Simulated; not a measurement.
# C2H3Al2Cl: single points with varied inputs

How do the results and run time of C2H3Al2Cl respond when the settings are drawn wide?

Computed with an electronic-structure code, Gaussian basis. Level: the settings change from run to run.

### Step 1. The molecule

An earlier PBE0-D4 in a triple-zeta def2 set relaxation fixed the geometry.

SMILES `C#[C][Al]([AlH2])[Cl]`, 8 atoms, charge 0, spin multiplicity 1.

Atoms are counted from 1 here; the program's logs count them from 0.

Bond lengths: C1–C2 1.211 Å, C1–H6 1.067 Å, C2–Al3 1.904 Å, Al3–Al4 2.588 Å, Al3–Cl5 2.107 Å, Al4–H7 1.589 Å, Al4–H8 1.590 Å. Angles: C2–C1–H6 179.5°, C1–C2–Al3 176.1°, C2–Al3–Al4 125.0°, C2–Al3–Cl5 115.0°, Al4–Al3–Cl5 120.0°, Al3–Al4–H7 120.8°, Al3–Al4–H8 120.8°, H7–Al4–H8 118.4°.

As a file:

```xyz
8
charge 0, multiplicity 1
C     0.2705    1.5599    2.3334
C     0.2307    1.2155    1.1727
Al    0.1419    0.5549   -0.6109
Al   -0.3432   -1.9030   -1.2613
Cl    0.4754    1.9955   -2.1116
H     0.3077    1.8721    3.3529
H    -0.4080   -2.3428   -2.7870
H    -0.5828   -3.0091   -0.1441
```

### Step 2. wB97M-V/x2c-TZVPPall

The input, in.yaml:

```yaml
crystal:
  periodic: [false, false, false]
  atoms:
    - {symbol: C, position_ang: [0.270508, 1.559865, 2.333356]}
    - {symbol: C, position_ang: [0.230706, 1.215545, 1.172725]}
    - {symbol: Al, position_ang: [0.141854, 0.554874, -0.610931]}
    - {symbol: Al, position_ang: [-0.343150, -1.903045, -1.261264]}
    - {symbol: Cl, position_ang: [0.475403, 1.995515, -2.111630]}
    - {symbol: H, position_ang: [0.307681, 1.872063, 3.352907]}
    - {symbol: H, position_ang: [-0.407987, -2.342771, -2.786982]}
    - {symbol: H, position_ang: [-0.582816, -3.009146, -0.144080]}
basis:
  gaussian: {orbitals: x2c-TZVPPall}
hamiltonian: {xc: {name: wB97M-V}}
output: {forces: true}
```

Launch:

```
$ dft run in.yaml --threads 2 --pin off --events-out ev --progress --plain --max-ram 4352MiB
```

Standard output, shortened:

```text
Functional definition: wB97M-V
  name "wB97M-V"
  cite "Mardirossian & Head-Gordon, J. Chem. Phys. 144, 214110 (2016) doi:10.1063/1.4952647"
  cite "Becke, J. Chem. Phys. 107, 8554 (1997) doi:10.1063/1.475007"
  cite "Vydrov & Van Voorhis, J. Chem. Phys. 133, 244103 (2010) doi:10.1063/1.3521275"
  # Of w^i u^j: cxij and so on, Table III.
[...]
  gx(w, u) = 1 - cx + cx01*u + cx10*w
  gss(w, u) = css00 + css04*u^4 + css10*w + css20*w^2 + css43*w^4*u^3
  gos(w, u) = cos00 + cos10*w + (cos20 + cos21*u)*w^2 + (cos60 + cos61*u)*w^6
[...]
      + integral(e_c_pw_mod_opposite_spin*gos(b97_w_opposite, b97_u_opposite)) + vv10(b, c)
1368 factors; their error is unknown
308 factors; integrals over basis functions are off by at most 1.8e-5 eV
[...]
mean field -27901.13712920 eV, -1025.3478774282 hartree, gradient 6.5e-5 eV, S^2 0.000000; 0 other end points of the search recorded, 0 dependent functions left out
[...]
reference -27901.13719006 eV, -1025.3478796646 hartree; 29, 29 occupied and 201, 201 virtual orbitals, 1368 factors
Total energy: -27901.13719006 eV, -1025.3478796646 hartree
Relativity: scalar
Atom 0 at     0.270508     1.559865     2.333356 Å, force    -0.006440    -0.061836    -0.210561 eV/Å
Atom 1 at     0.230706     1.215545     1.172725 Å, force     0.010951     0.102794     0.349000 eV/Å
Atom 2 at     0.141854     0.554874    -0.610931 Å, force    -0.035536    -0.183910    -0.065134 eV/Å
Atom 3 at    -0.343150    -1.903045    -1.261264 Å, force    -0.002432    -0.015151    -0.008573 eV/Å
Atom 4 at     0.475403     1.995515    -2.111630 Å, force     0.002581     0.009819    -0.017547 eV/Å
Atom 5 at     0.307681     1.872063     3.352907 Å, force    -0.003193    -0.026533    -0.093622 eV/Å
Atom 6 at    -0.407987    -2.342771    -2.786982 Å, force     0.007099     0.050565     0.169983 eV/Å
Atom 7 at    -0.582816    -3.009146    -0.144080 Å, force     0.026971     0.124251    -0.123547 eV/Å
Dipole moment:    -0.052570    -0.220115     0.280317 e Å
```

It took 11 s on 2 threads of Intel Xeon Platinum 8488C, shared host; peak memory 0.81 GiB.

Largest force 0.364 eV/Å, dipole 1.73 D.

### Step 3. HF/6-31G

Set apart from the defaults: charge +1, multiplicity 2, atoms shaken by 0.03 Å, high accuracy.

The input, in.yaml:

```yaml
crystal:
  periodic: [false, false, false]
  atoms:
    - {symbol: C, position_ang: [0.201279, 1.562224, 2.325256]}
    - {symbol: C, position_ang: [0.223242, 1.230209, 1.211881]}
    - {symbol: Al, position_ang: [0.120779, 0.501197, -0.620543]}
    - {symbol: Al, position_ang: [-0.367494, -1.892647, -1.275288]}
    - {symbol: Cl, position_ang: [0.472542, 1.968519, -2.094531]}
    - {symbol: H, position_ang: [0.348406, 1.899446, 3.343982]}
    - {symbol: H, position_ang: [-0.357128, -2.316339, -2.801499]}
    - {symbol: H, position_ang: [-0.567552, -3.015561, -0.110689]}
basis:
  gaussian: {orbitals: 6-31G}
total_charge: 1
magnetization: {spin_polarized: true, initial_magnetization: 1}
hamiltonian: {xc: {name: HF}}
accuracy: high
output: {forces: true}
```

Same command.

Standard output, shortened:

```text
Functional definition: HF
  name "HF"
  cite "Fock, Z. Phys. 61, 126 (1930) doi:10.1007/BF01340294"
  parent pbe
[...]
1488 factors; integrals over basis functions are off by at most 4.2e-9 eV
[...]
mean field -27764.95206444 eV, -1020.3431686079 hartree, gradient 5.0e-8 eV, S^2 0.766187; 4 other end points of the search recorded, 0 dependent functions left out
[...]
reference -27764.95206444 eV, -1020.3431686079 hartree; 29, 28 occupied and 34, 35 virtual orbitals, 1488 factors
Total energy: -27764.95206444 eV, -1020.3431686079 hartree
Atom 0 at     0.201279     1.562224     2.325256 Å, force     0.903335     2.224634     6.713859 eV/Å
Atom 1 at     0.223242     1.230209     1.211881 Å, force    -0.649722    -3.378162    -7.221983 eV/Å
Atom 2 at     0.120779     0.501197    -0.620543 Å, force     0.639104     3.379199     3.150680 eV/Å
Atom 3 at    -0.367494    -1.892647    -1.275288 Å, force    -0.565970    -3.535711    -0.602945 eV/Å
Atom 4 at     0.472542     1.968519    -2.094531 Å, force     0.046592     0.065166    -1.031249 eV/Å
Atom 5 at     0.348406     1.899446     3.343982 Å, force    -0.545154    -0.294024    -0.966897 eV/Å
Atom 6 at    -0.357128    -2.316339    -2.801499 Å, force     0.072268     0.646287    -0.172712 eV/Å
Atom 7 at    -0.567552    -3.015561    -0.110689 Å, force     0.099546     0.892611     0.131248 eV/Å
Dipole moment:    -0.331426    -1.462062     0.307947 e Å
```

Wall time 5.5 s (2 threads of Intel Xeon Platinum 8488C, shared host).

Largest force 7.999 eV/Å, ⟨S²⟩ 0.766.

### Step 4. B3LYP/6-31++G**

The input, in.yaml:

```yaml
crystal:
  periodic: [false, false, false]
  atoms:
    - {symbol: C, position_ang: [0.270508, 1.559865, 2.333356]}
    - {symbol: C, position_ang: [0.230706, 1.215545, 1.172725]}
    - {symbol: Al, position_ang: [0.141854, 0.554874, -0.610931]}
    - {symbol: Al, position_ang: [-0.343150, -1.903045, -1.261264]}
    - {symbol: Cl, position_ang: [0.475403, 1.995515, -2.111630]}
    - {symbol: H, position_ang: [0.307681, 1.872063, 3.352907]}
    - {symbol: H, position_ang: [-0.407987, -2.342771, -2.786982]}
    - {symbol: H, position_ang: [-0.582816, -3.009146, -0.144080]}
basis:
  gaussian: {orbitals: "6-31++G**"}
hamiltonian: {xc: {name: B3LYP}}
output: {forces: true}
```

Same command.

Standard output, shortened:

```text
Functional definition: B3LYP
  name "B3LYP"
  cite "Stephens, Devlin, Chabalowski & Frisch, J. Phys. Chem. 98, 11623 (1994) doi:10.1021/j100096a001"
  cite "Becke, Phys. Rev. A 38, 3098 (1988) doi:10.1103/PhysRevA.38.3098"
  cite "Lee, Yang & Parr, Phys. Rev. B 37, 785 (1988) doi:10.1103/PhysRevB.37.785"
  cite "Vosko, Wilk & Nusair, Can. J. Phys. 58, 1200 (1980) doi:10.1139/p80-159"
[...]
1065 factors; integrals over basis functions are off by at most 1.4e-3 eV
[...]
mean field -27839.66430761 eV, -1023.0887929023 hartree, gradient 5.3e-5 eV, S^2 0.000000; 0 other end points of the search recorded, 0 dependent functions left out
[...]
reference -27839.66465846 eV, -1023.0888057960 hartree; 29, 29 occupied and 96, 96 virtual orbitals, 1065 factors
Total energy: -27839.66465846 eV, -1023.0888057960 hartree
Atom 0 at     0.270508     1.559865     2.333356 Å, force     0.034831     0.298453     1.014659 eV/Å
Atom 1 at     0.230706     1.215545     1.172725 Å, force    -0.030342    -0.261368    -0.910864 eV/Å
Atom 2 at     0.141854     0.554874    -0.610931 Å, force    -0.062233    -0.289032     0.133967 eV/Å
Atom 3 at    -0.343150    -1.903045    -1.261264 Å, force    -0.005457    -0.030839    -0.017489 eV/Å
Atom 4 at     0.475403     1.995515    -2.111630 Å, force     0.063307     0.273689    -0.275286 eV/Å
Atom 5 at     0.307681     1.872063     3.352907 Å, force     0.003519     0.025049     0.055335 eV/Å
Atom 6 at    -0.407987    -2.342771    -2.786982 Å, force    -0.002447    -0.009361     0.000077 eV/Å
Atom 7 at    -0.582816    -3.009146    -0.144080 Å, force    -0.001178    -0.006592    -0.000400 eV/Å
Dipole moment:    -0.064170    -0.269223     0.340458 e Å
```

Run time: 2.7 s. Hardware: 2 threads of Intel Xeon Platinum 8488C, shared host.

Largest force 1.058 eV/Å, dipole 2.11 D.

### Step 5. wB97X-V/STO-3G

in.yaml, as its differences from that of step 4:

```diff
@@ -12,4 +12,4 @@
 basis:
-  gaussian: {orbitals: "6-31++G**"}
-hamiltonian: {xc: {name: B3LYP}}
+  gaussian: {orbitals: STO-3G}
+hamiltonian: {xc: {name: wB97X-V}}
 output: {forces: true}
```

Launched as before.

Standard output, shortened:

```text
Functional definition: wB97X-V
  name "wB97X-V"
  cite "Mardirossian & Head-Gordon, Phys. Chem. Chem. Phys. 16, 9904 (2014) doi:10.1039/C3CP54374A"
  cite "Becke, J. Chem. Phys. 107, 8554 (1997) doi:10.1063/1.475007"
  cite "Vydrov & Van Voorhis, J. Chem. Phys. 133, 244103 (2010) doi:10.1063/1.3521275"
[...]
      + integral(e_c_pw_opposite_spin*poly(b97_u_opposite, cos0, cos1)) + vv10(b, c)
453 factors; integrals over basis functions are off by at most 1.4e-4 eV
188 factors; integrals over basis functions are off by at most 3.3e-6 eV
[...]
mean field -27514.04215261 eV, -1011.1223994209 hartree, gradient 1.0e-5 eV, S^2 0.000000; 0 other end points of the search recorded, 0 dependent functions left out
[...]
reference -27514.04215131 eV, -1011.1223993729 hartree; 29, 29 occupied and 11, 11 virtual orbitals, 453 factors
Total energy: -27514.04215131 eV, -1011.1223993729 hartree
Atom 0 at     0.270508     1.559865     2.333356 Å, force    -0.043876    -0.398851    -1.398336 eV/Å
Atom 1 at     0.230706     1.215545     1.172725 Å, force     0.021662     0.121501     0.048298 eV/Å
Atom 2 at     0.141854     0.554874    -0.610931 Å, force    -0.493764    -2.455188    -0.257256 eV/Å
Atom 3 at    -0.343150    -1.903045    -1.261264 Å, force     0.183467     0.918072     0.200809 eV/Å
Atom 4 at     0.475403     1.995515    -2.111630 Å, force    -0.034140    -0.126771     0.324396 eV/Å
Atom 5 at     0.307681     1.872063     3.352907 Å, force     0.019973     0.176396     0.605729 eV/Å
Atom 6 at    -0.407987    -2.342771    -2.786982 Å, force     0.072763     0.497983     1.713914 eV/Å
Atom 7 at    -0.582816    -3.009146    -0.144080 Å, force     0.273915     1.266857    -1.237556 eV/Å
Dipole moment:    -0.138679    -0.641688     0.276855 e Å
```

Run time: 2.5 s. Hardware: 2 threads of Intel Xeon Platinum 8488C, shared host.

Largest force 2.518 eV/Å, dipole 3.42 D.

### Step 6. LC-wPBE/def2-SVP

Set apart from the defaults: charge +1, multiplicity 2.

in.yaml, as its differences from that of step 5:

```diff
@@ -12,4 +12,6 @@
 basis:
-  gaussian: {orbitals: STO-3G}
-hamiltonian: {xc: {name: wB97X-V}}
+  gaussian: {orbitals: def2-SVP}
+total_charge: 1
+magnetization: {spin_polarized: true, initial_magnetization: 1}
+hamiltonian: {xc: {name: LC-wPBE}}
 output: {forces: true}
```

The command is unchanged.

Standard output, shortened:

```text
Functional definition: LC-wPBE
  name "LC-wPBE"
  cite "Vydrov & Scuseria, J. Chem. Phys. 125, 234109 (2006) doi:10.1063/1.2409292"
  cite "Heyd & Scuseria, J. Chem. Phys. 120, 7274 (2004) doi:10.1063/1.1668634"
  cite "Ernzerhof & Perdew, J. Chem. Phys. 109, 3313 (1998) doi:10.1063/1.476928"
  cite "Perdew, Burke & Ernzerhof, Phys. Rev. Lett. 77, 3865 (1996) doi:10.1103/PhysRevLett.77.3865"
  parent pbe
[...]
1071 factors; their error is unknown
378 factors; integrals over basis functions are off by at most 1.9e-5 eV
[...]
mean field -27809.79073372 eV, -1021.9909593111 hartree, gradient 8.0e-5 eV, S^2 0.759878; 0 other end points of the search recorded, 0 dependent functions left out
[...]
reference -27809.79073373 eV, -1021.9909593114 hartree; 29, 28 occupied and 68, 69 virtual orbitals, 1071 factors
Total energy: -27809.79073373 eV, -1021.9909593114 hartree
Atom 0 at     0.270508     1.559865     2.333356 Å, force    -0.012886    -0.104637    -0.293876 eV/Å
Atom 1 at     0.230706     1.215545     1.172725 Å, force    -0.215864    -1.164841    -0.909803 eV/Å
Atom 2 at     0.141854     0.554874    -0.610931 Å, force     0.675395     3.385718     0.654401 eV/Å
Atom 3 at    -0.343150    -1.903045    -1.261264 Å, force    -0.492902    -2.507491    -0.711879 eV/Å
Atom 4 at     0.475403     1.995515    -2.111630 Å, force    -0.256611    -1.212791     0.349834 eV/Å
Atom 5 at     0.307681     1.872063     3.352907 Å, force     0.034303     0.238208     0.540207 eV/Å
Atom 6 at    -0.407987    -2.342771    -2.786982 Å, force     0.140524     0.706618     0.049718 eV/Å
Atom 7 at    -0.582816    -3.009146    -0.144080 Å, force     0.128041     0.659214     0.321399 eV/Å
Dipole moment:    -0.251915    -1.200367     0.242817 e Å
```

Wall time 3.3 s (2 threads of Intel Xeon Platinum 8488C, shared host).

Largest force 3.514 eV/Å, ⟨S²⟩ 0.760.

[end of part 1 of 2]
